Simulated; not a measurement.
This script for a phonon calculation by linear response of BaPbO3, space group Pm-3m with the program's Python interface holds a mistake.

The script reads `POSCAR`:
```text
BaPbO3
1.0
   4.36222100    0.00000000    0.00000000
   0.00000000    4.36222100    0.00000000
   0.00000000    0.00000000    4.36222100
Ba Pb O
1 1 3
Direct
   0.50000000    0.50000000    0.50000000
   0.00000000    0.00000000    0.00000000
   0.00000000    0.50000000    0.00000000
   0.00000000    0.00000000    0.50000000
   0.50000000    0.00000000    0.00000000
```

Script `run_dfpt.py`:
```python
from pathlib import Path
import argparse

import dft as az
from ase.io import read
import numpy as np

parser = argparse.ArgumentParser(description='Zone-centre and zone-boundary phonons of BaPbO3 by linear response.')
parser.add_argument('--tolerance', type=float, default=1e-10, help='SCF tolerance (eV)')
parser.add_argument('--xc', required=True, help='exchange-correlation functional')
parser.add_argument('--mesh', type=int, nargs=3, required=True, help='k-point sampling')
args = parser.parse_args()

atoms = read('POSCAR', format='vasp')
bapbo3 = az.Crystal.from_ase(atoms)

model = (
    bapbo3.calculation()
    .scf(tolerance=args.tolerance)
    .occupations(az.OccupationsMethod.FIXED)
    .pseudopotentials('paw')
    .functional(args.xc)
    .basis(34 * az.Ry)
    .kpoints(*args.mesh)
    .phonons('dfpt')
)
res = model.run(threads=1, backend='cpu', runs_dir='runs')
ph = res.phonons

print('Gamma modes (1/cm):', ' '.join(f'{w:.1f}' for w in ph.gamma_omega_inv_cm))
print('in meV:', ' '.join(f'{w * 0.1239842:.2f}' for w in ph.gamma_omega_inv_cm))
```

Running `python run_dfpt.py --xc lda --mesh 4 4 4` prints:
```text
RunWarning: iter 1: σ=0 fill of 21 bands saw a band overlap (occupied 8.3341 eV > unoccupied 7.7697 eV) — on an unconverged iterate often a transient of an unconverged empty band; one that stands at the close is told there (band_overlap_at_count); if the run fails to converge, the spectrum is likely genuinely metallic at σ=0 — use a smearing of finite width or the tetrahedron method (which not every kind of run takes: see the entry of scf.occupations.method in the input reference), with at least one empty band (raise scf.n_extra_bands, or leave it out; where the count is already the smallest k-point's plane-wave count, raise basis.ecutwfc first)
RunWarning: a fill by count may have filled part of one level: at k-index 0 the highest filled band, 7.493025 eV, and the lowest empty band, 7.493025 eV, stand 7.994e-15 eV apart, within the solve's uncertainty, 1.000e-5 eV. If they are one level, whatever splits it, however little, can move the result. A smearing (`scf.occupations.method` with a `width`) well over the split that the run's distortions make, where the deck can take one, can fill the level evenly. On an open shell (a free atom, a radical) an even fill, a smearing's or one that the run's symmetry operations hold, can lie tenths of an eV above a state that splits the level, and an energy difference taken against it is then off by as much. To look for that state on an open shell, re-run with `crystal.symmetry.detect: false`, without `crystal.symmetry.time_reversal: true` (on a non-collinear deck from a starting moment too), where the deck allows it, and compare the energies; that run can end on one of several states, or fail to converge. If the gap is true, a tighter SCF threshold (`scf.convergence.dr2_threshold`, or `saddle.dr2_threshold`, `phonons.dr2_threshold` by `fd` or `hamiltonian.hubbard.lr.dr2_threshold` where [...]
RunWarning: the bands overlap at the fill by count (21 filled at each k-point of a channel): the highest filled level, 8.040725 eV at k-index 26, stands 0.5477 eV over the lowest empty one, 7.493025 eV at k-index 0, so that a fill of the lowest levels lies lower and no gap is reported. A metal, or a carrier in a host's bands, wants a smearing of finite width or the tetrahedron method (`scf.occupations.method`). A defect's level that its images broaden is meant whole, and this fill is then the right one; a shifted mesh or single k-points narrow the overlap
Traceback (most recent call last):
  File "run_dfpt.py", line 27, in <module>
    res = model.run(threads=1, backend='cpu', runs_dir='runs')
  ...
dft.StepError: a DFPT response about bands that are each full or empty needs each spin channel's highest filled band to stand apart from its lowest empty one at every k-point that it solves. Channel 0 fills its lowest 21 bands, and at k = (0, 0, 0) (k in fractional coordinates) the highest filled band, 7.493025 eV, and the lowest empty band, 7.493025 eV, cannot be told apart: 7.994e-15 eV apart, within the solve's uncertainty, 1.000e-5 eV. If they are one level, only part of it is filled, and the response would follow whichever part the eigensolver returned. If the two levels are distinct, lower that uncertainty (tighten scf.convergence.dr2_threshold (if unset, the value in force may already be tighter than the key's default, set by another part of the input; each SCF's setup event in the run's event stream (--events-out) reports it as dr2_threshold_ev); where that does not lower it, raise scf.n_extra_bands). Where the level is cut at k + q alone, scf.occupations.method: fixed can fill it evenly if scf.n_extra_bands reaches past it. Otherwise scf.occupations.method: fermi_dirac with the default scf.occupations.width fills such a level evenly, which leaves it partly filled; [...]
The last result that the run could keep is in <dir> where next_state_free_energy_ev on a file's second line is a number, the run has left its state, where lower_state_in_no_save there is true it has gone on to a lower one that no save has, where lower_state_not_kept there is true it has shown a lower one that it does not keep, where withdrawn there is true it has taken that telling back, where relaxation_convergence_pending there is true the relaxation had not been seen to end on it, where checkpoint_pending there is true a resume need not go on from it, and where ended_on there is non_converged, with further_exchange_loops ahead (goes_on_to, as later_telling there has it, where it stands), the run gives no result, that one neither; one whose goes_on_to is unconverged_end is of a structure not shown to be relaxed.
```
(Warnings from the package without file and line, shortened; library frames cut from the traceback.)

Find the fault and give the corrected script.

The fault: fixed occupations, though the bands overlap at this level of theory. The correction:

```diff
--- before
+++ after
@@ -9,3 +9,5 @@
 parser.add_argument('--tolerance', type=float, default=1e-10, help='SCF tolerance (eV)')
-parser.add_argument('--xc', required=True, help='exchange-correlation functional')
+parser.add_argument('--occupations', required=True, help='how the bands are filled')
+parser.add_argument('--width-ev', type=float, required=True, help='smearing width (eV)')
+parser.add_argument('--xc', default='lda', help='exchange-correlation functional')
 parser.add_argument('--mesh', type=int, nargs=3, required=True, help='k-point sampling')
@@ -19,3 +21,3 @@
     .scf(tolerance=args.tolerance)
-    .occupations(az.OccupationsMethod.FIXED)
+    .occupations(args.occupations, width=args.width_ev)
     .pseudopotentials('paw')
```

After the fix:

`python run_dfpt.py --occupations fermi_dirac --width-ev 0.1 --mesh 4 4 4` gives:
```text
Gamma modes (1/cm): -57.4 -57.4 -57.4 0.0 0.0 0.0 73.2 73.2 73.2 133.5 133.5 133.5 480.3 480.3 480.3
in meV: -7.11 -7.11 -7.11 0.00 0.00 0.00 9.08 9.08 9.08 16.55 16.55 16.55 59.56 59.56 59.56
```

What to keep in mind:
- The cell isn't relaxed first, so the values belong to this volume.
- For a metal this k-point mesh is coarse: on a finer one energies can move by several to tens of meV an atom and pressures by half a GPa or more, differences at one mesh by less.
- A negative frequency stands for an imaginary mode.
- Spin-orbit coupling, which matters for elements this heavy, is left out.
- The structure comes from a database of computed cells and needn't be a stable or known phase.
- The structure is taken as given; imaginary modes can come from an unrelaxed or unstable start.
- Run time: 42 s on 1 thread of Arm Neoverse V1, with other jobs on the host, peak memory 0.71 GiB.
